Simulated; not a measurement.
# C₂H₇NSi: single points with varied inputs, part 2 of 2

Gaussian basis; the settings change from run to run. The steps go on from the part before.

### Step 7. CAM-B3LYP/6-31G

in.yaml

```yaml
crystal:
  periodic: [false, false, false]
  atoms:
    - {symbol: C, position_ang: [-0.320604, 2.127372, -0.175533]}
    - {symbol: C, position_ang: [-0.424283, 0.838368, 0.144269]}
    - {symbol: N, position_ang: [0.306884, -0.205437, -0.389620]}
    - {symbol: Si, position_ang: [0.315015, -1.830775, 0.197851]}
    - {symbol: H, position_ang: [0.396198, 2.482023, -0.908389]}
    - {symbol: H, position_ang: [-0.965109, 2.856943, 0.293181]}
    - {symbol: H, position_ang: [-1.155777, 0.526831, 0.886658]}
    - {symbol: H, position_ang: [0.980660, 0.069536, -1.088161]}
    - {symbol: H, position_ang: [0.893949, -2.673253, -0.877805]}
    - {symbol: H, position_ang: [1.121304, -2.018161, 1.436571]}
    - {symbol: H, position_ang: [-1.083036, -2.230548, 0.501578]}
basis:
  gaussian: {orbitals: 6-31G}
hamiltonian: {xc: {name: CAM-B3LYP}}
```

Command:

```console
dft run in.yaml --threads 2 --pin off --events-out ev --progress --plain --max-ram 22528MiB --backend cpu
```

The log of the run, shortened:

```text
Functional definition: CAM-B3LYP
  name "CAM-B3LYP"
  cite "Yanai, Tew & Handy, Chem. Phys. Lett. 393, 51 (2004) doi:10.1016/j.cplett.2004.06.011"
  cite "Iikura, Tsuneda, Yanai & Hirao, J. Chem. Phys. 115, 3540 (2001) doi:10.1063/1.1383587"
  cite "Becke, Phys. Rev. A 38, 3098 (1988) doi:10.1103/PhysRevA.38.3098"
  cite "Lee, Yang & Parr, Phys. Rev. B 37, 785 (1988) doi:10.1103/PhysRevB.37.785"
  cite "Vosko, Wilk & Nusair, Can. J. Phys. 58, 1200 (1980) doi:10.1139/p80-159"
[...]
  # Exact exchange under (alpha + beta erf(omega r))/r, Becke's under what is left of 1/r.
[...]
750 factors; integrals over basis functions are off by at most 2.4e-4 eV
312 factors; integrals over basis functions are off by at most 5.8e-6 eV
[...]
mean field -11550.77379536 eV, -424.4831075839 hartree, gradient 3.6e-5 eV, S^2 0.000000; 0 other end points of the search recorded, 0 dependent functions left out
reference -11550.77390897 eV, -424.4831117589 hartree; 20, 20 occupied and 34, 34 virtual orbitals, 750 factors
Total energy: -11550.77390897 eV, -424.4831117589 hartree
```

Run time: 0.8 s. Hardware: 2 threads of AMD EPYC 7R13, shared host.

### Step 8. RPBE/STO-3G

Options: atoms shaken by 0.03 Å.

in.yaml

```yaml
crystal:
  periodic: [false, false, false]
  atoms:
    - {symbol: C, position_ang: [-0.309252, 2.172134, -0.197714]}
    - {symbol: C, position_ang: [-0.446884, 0.861946, 0.141244]}
    - {symbol: N, position_ang: [0.279404, -0.160008, -0.412296]}
    - {symbol: Si, position_ang: [0.281813, -1.890690, 0.210398]}
    - {symbol: H, position_ang: [0.431153, 2.489332, -0.900125]}
    - {symbol: H, position_ang: [-0.940554, 2.883521, 0.332236]}
    - {symbol: H, position_ang: [-1.149546, 0.517709, 0.862436]}
    - {symbol: H, position_ang: [0.990712, 0.055103, -1.112232]}
    - {symbol: H, position_ang: [0.924607, -2.646003, -0.911815]}
    - {symbol: H, position_ang: [1.103914, -2.005749, 1.424713]}
    - {symbol: H, position_ang: [-1.099143, -2.213281, 0.491506]}
basis:
  gaussian: {orbitals: STO-3G}
hamiltonian: {xc: {name: RPBE}}
output: {forces: true}
```

Launched as before.

The log of the run, shortened:

```text
Functional definition: RPBE
  name "RPBE"
  cite "Hammer, Hansen & Nørskov, Phys. Rev. B 59, 7413 (1999) doi:10.1103/PhysRevB.59.7413"
  cite "Perdew, Burke & Ernzerhof, Phys. Rev. Lett. 77, 3865 (1996) doi:10.1103/PhysRevLett.77.3865"
[...]
398 factors; integrals over basis functions are off by at most 4.5e-5 eV
[...]
mean field -11417.83423546 eV, -419.5976688671 hartree, gradient 1.2e-5 eV, S^2 0.000000; 0 other end points of the search recorded, 0 dependent functions left out
[...]
reference -11417.83425912 eV, -419.5976697367 hartree; 20, 20 occupied and 11, 11 virtual orbitals, 398 factors
Total energy: -11417.83425912 eV, -419.5976697367 hartree
Atom 0 at    -0.309252     2.172134    -0.197714 Å, force    -1.122218    -0.653363     1.298116 eV/Å
Atom 1 at    -0.446884     0.861946     0.141244 Å, force     0.689720     2.154731    -0.890585 eV/Å
Atom 2 at     0.279404    -0.160008    -0.412296 Å, force     0.285321    -4.344180     0.578698 eV/Å
Atom 3 at     0.281813    -1.890690     0.210398 Å, force     0.923251     1.482913    -1.271081 eV/Å
Atom 4 at     0.431153     2.489332    -0.900125 Å, force     0.772395     0.580546    -0.829113 eV/Å
Atom 5 at    -0.940554     2.883521     0.332236 Å, force    -0.067918     0.577949    -0.127279 eV/Å
Atom 6 at    -1.149546     0.517709     0.862436 Å, force    -1.376726    -0.336269     1.352774 eV/Å
Atom 7 at     0.990712     0.055103    -1.112232 Å, force     0.834781     0.733637    -0.827123 eV/Å
Atom 8 at     0.924607    -2.646003    -0.911815 Å, force    -0.529588     0.197154     0.758934 eV/Å
Atom 9 at     1.103914    -2.005749     1.424713 Å, force    -0.145498    -0.079684    -0.103830 eV/Å
Atom 10 at    -1.099143    -2.213281     0.491506 Å, force    -0.263521    -0.313434     0.060488 eV/Å
Dipole moment:     0.161403    -0.483948     0.003833 e Å
```

It took 0.56 s on 2 threads of AMD EPYC 7R13, shared host.

Largest force 4.392 eV/Å, dipole 2.45 D.

### Step 9. SVWN5/def2-TZVP

Options: coordinates scaled by 1.05, density fitting with def2-universal-jkfit, relativity set to none, the search for lower states set to light.

in.yaml

```yaml
crystal:
  periodic: [false, false, false]
  atoms:
    - {symbol: C, position_ang: [-0.336634, 2.233741, -0.184310]}
    - {symbol: C, position_ang: [-0.445497, 0.880286, 0.151483]}
    - {symbol: N, position_ang: [0.322228, -0.215709, -0.409101]}
    - {symbol: Si, position_ang: [0.330765, -1.922313, 0.207743]}
    - {symbol: H, position_ang: [0.416008, 2.606124, -0.953809]}
    - {symbol: H, position_ang: [-1.013365, 2.999790, 0.307840]}
    - {symbol: H, position_ang: [-1.213566, 0.553172, 0.930990]}
    - {symbol: H, position_ang: [1.029693, 0.073013, -1.142569]}
    - {symbol: H, position_ang: [0.938647, -2.806916, -0.921695]}
    - {symbol: H, position_ang: [1.177370, -2.119069, 1.508399]}
    - {symbol: H, position_ang: [-1.137188, -2.342075, 0.526657]}
basis:
  gaussian: {orbitals: def2-TZVP, fitting: {mean_field: def2-universal-jkfit}}
hamiltonian: {xc: {name: SVWN5}, pseudopotentials: {relativity: none}}
scf: {lower_state_search: light}
output: {forces: true}
```

The command is unchanged.

The log of the run, shortened:

```text
Functional definition: SVWN5
  name "SVWN5"
  cite "Dirac, Proc. Camb. Phil. Soc. 26, 376 (1930) doi:10.1017/S0305004100016108"
  cite "Slater, Phys. Rev. 81, 385 (1951) doi:10.1103/PhysRev.81.385"
  cite "Vosko, Wilk & Nusair, Can. J. Phys. 58, 1200 (1980) doi:10.1139/p80-159"
[...]
481 factors; integrals over basis functions are off by at most 7.1e-1 eV
[...]
mean field -11492.24348104 eV, -422.3321582058 hartree, gradient 7.7e-5 eV, S^2 0.000000; 0 other end points of the search recorded, 0 dependent functions left out
[...]
reference -11492.24352294 eV, -422.3321597455 hartree; 20, 20 occupied and 152, 152 virtual orbitals, 481 factors
Total energy: -11492.24352294 eV, -422.3321597455 hartree
Atom 0 at    -0.336634     2.233741    -0.184310 Å, force    -0.065426    -1.841184     0.364909 eV/Å
Atom 1 at    -0.445497     0.880286     0.151483 Å, force     0.760939     0.675855    -0.817784 eV/Å
Atom 2 at     0.322228    -0.215709    -0.409101 Å, force    -0.506937     0.684098     0.609157 eV/Å
Atom 3 at     0.330765    -1.922313     0.207743 Å, force    -0.045521     0.914938    -0.286764 eV/Å
Atom 4 at     0.416008     2.606124    -0.953809 Å, force    -0.859823    -0.488738     0.896292 eV/Å
Atom 5 at    -1.013365     2.999790     0.307840 Å, force     0.770728    -0.972226    -0.555750 eV/Å
Atom 6 at    -1.213566     0.553172     0.930990 Å, force     0.917473     0.308447    -0.918359 eV/Å
Atom 7 at     1.029693     0.073013    -1.142569 Å, force    -0.979711    -0.363030     1.047280 eV/Å
Atom 8 at     0.938647    -2.806916    -0.921695 Å, force    -0.388659     0.615726     0.686353 eV/Å
Atom 9 at     1.177370    -2.119069     1.508399 Å, force    -0.511868     0.151843    -0.804102 eV/Å
Atom 10 at    -1.137188    -2.342075     0.526657 Å, force     0.908804     0.314272    -0.221232 eV/Å
Dipole moment:     0.112713    -0.130804    -0.066838 e Å
```

Run time: 0.96 s. Hardware: 2 threads of AMD EPYC 7R13, shared host.

Largest force 1.878 eV/Å, dipole 0.89 D.

### Step 10. SVWN5/6-31++G**

Options: coordinates scaled by 1.12.

in.yaml

```yaml
crystal:
  periodic: [false, false, false]
  atoms:
    - {symbol: C, position_ang: [-0.359077, 2.382657, -0.196597]}
    - {symbol: C, position_ang: [-0.475197, 0.938972, 0.161581]}
    - {symbol: N, position_ang: [0.343710, -0.230089, -0.436374]}
    - {symbol: Si, position_ang: [0.352816, -2.050468, 0.221593]}
    - {symbol: H, position_ang: [0.443742, 2.779866, -1.017396]}
    - {symbol: H, position_ang: [-1.080922, 3.199776, 0.328363]}
    - {symbol: H, position_ang: [-1.294471, 0.590050, 0.993056]}
    - {symbol: H, position_ang: [1.098339, 0.077881, -1.218740]}
    - {symbol: H, position_ang: [1.001223, -2.994044, -0.983141]}
    - {symbol: H, position_ang: [1.255861, -2.260341, 1.608959]}
    - {symbol: H, position_ang: [-1.213000, -2.498213, 0.561768]}
basis:
  gaussian: {orbitals: "6-31++G**"}
hamiltonian: {xc: {name: SVWN5}}
```

Same command.

The log of the run:

```text
Functional definition: SVWN5
  name "SVWN5"
  cite "Dirac, Proc. Camb. Phil. Soc. 26, 376 (1930) doi:10.1017/S0305004100016108"
  cite "Slater, Phys. Rev. 81, 385 (1951) doi:10.1103/PhysRev.81.385"
  cite "Vosko, Wilk & Nusair, Can. J. Phys. 58, 1200 (1980) doi:10.1139/p80-159"
  exchange = slater_x
  correlation = vwn5_c
1255 factors; their error is unknown
mean field evaluation 1: about -11476.0415 eV, gradient 6.9e1 eV
mean field evaluation 2: about -11395.0618 eV, gradient 1.6e2 eV
mean field evaluation 4: about -11485.5106 eV, gradient 3.1e1 eV
mean field evaluation 8: about -11488.1226 eV, gradient 3.3e-1 eV
mean field evaluation 16: about -11488.0487 eV, gradient 3.1e-4 eV
mean field -11488.04873789 eV, -422.1780042383 hartree, gradient 5.0e-5 eV, S^2 0.000000; 0 other end points of the search recorded, 0 dependent functions left out
reference -11488.04883092 eV, -422.1780076570 hartree; 20, 20 occupied and 102, 102 virtual orbitals, 1255 factors
Total energy: -11488.04883092 eV, -422.1780076570 hartree
```

Wall time 0.75 s (2 threads of AMD EPYC 7R13, shared host).

### Step 11. The runs in one table

```
               level  charge  multiplicity               geometry  functions  energy (eV)    time
 r2SCAN50/def2-mTZVP       0             1                relaxed        100   -11552.607   6.5 s
  r2SCAN50/6-31++G**       1             2  relaxed, point charge        122   -11541.826    20 s
PBE-QIDH/aug-cc-pVDZ       0             1                relaxed        159   -11544.151    11 s
   SPW92/aug-cc-pVDZ       0             1                 shaken        159   -11488.293   1.6 s
    BHLYP/cc-pVTZ-DK       0             1                relaxed        222   -11573.061   2.3 s
     CAM-B3LYP/6-31G       0             1                relaxed         54   -11550.774   0.8 s
         RPBE/STO-3G       0             1                 shaken         31   -11417.834  0.56 s
     SVWN5/def2-TZVP       0             1                 scaled        172   -11492.244  0.96 s
     SVWN5/6-31++G**       0             1                 scaled        122   -11488.049  0.75 s
```

### Step 12. Results

The summary covers parts 1 to 2.

```
                                         quantity                     value
                                             runs                         9
                                         quickest       RPBE/STO-3G, 0.56 s
                                          slowest  r2SCAN50/6-31++G**, 20 s
spread of total energies, same state and geometry                   28.9 eV
                  dipole, same state and geometry            0.79 to 0.83 D
```

**Reading.** Run time spans a factor of 36, from RPBE/STO-3G to r2SCAN50/6-31++G**. The jobs differ in tasks and options as well as level. The totals spread over 29 eV; they can't be compared across methods or bases. Some of these runs are scalar-relativistic and others not, which shifts the totals of all-electron atoms past neon by eV; core potentials, where a basis has them, take the core out of the total altogether. At the PBE0-D4/def2-TZVP geometry and in the same state, runs without warnings or point charges leave forces up to 0.71 eV/Å (PBE-QIDH/aug-cc-pVDZ), against 9.4 eV/Å where the atoms were moved.
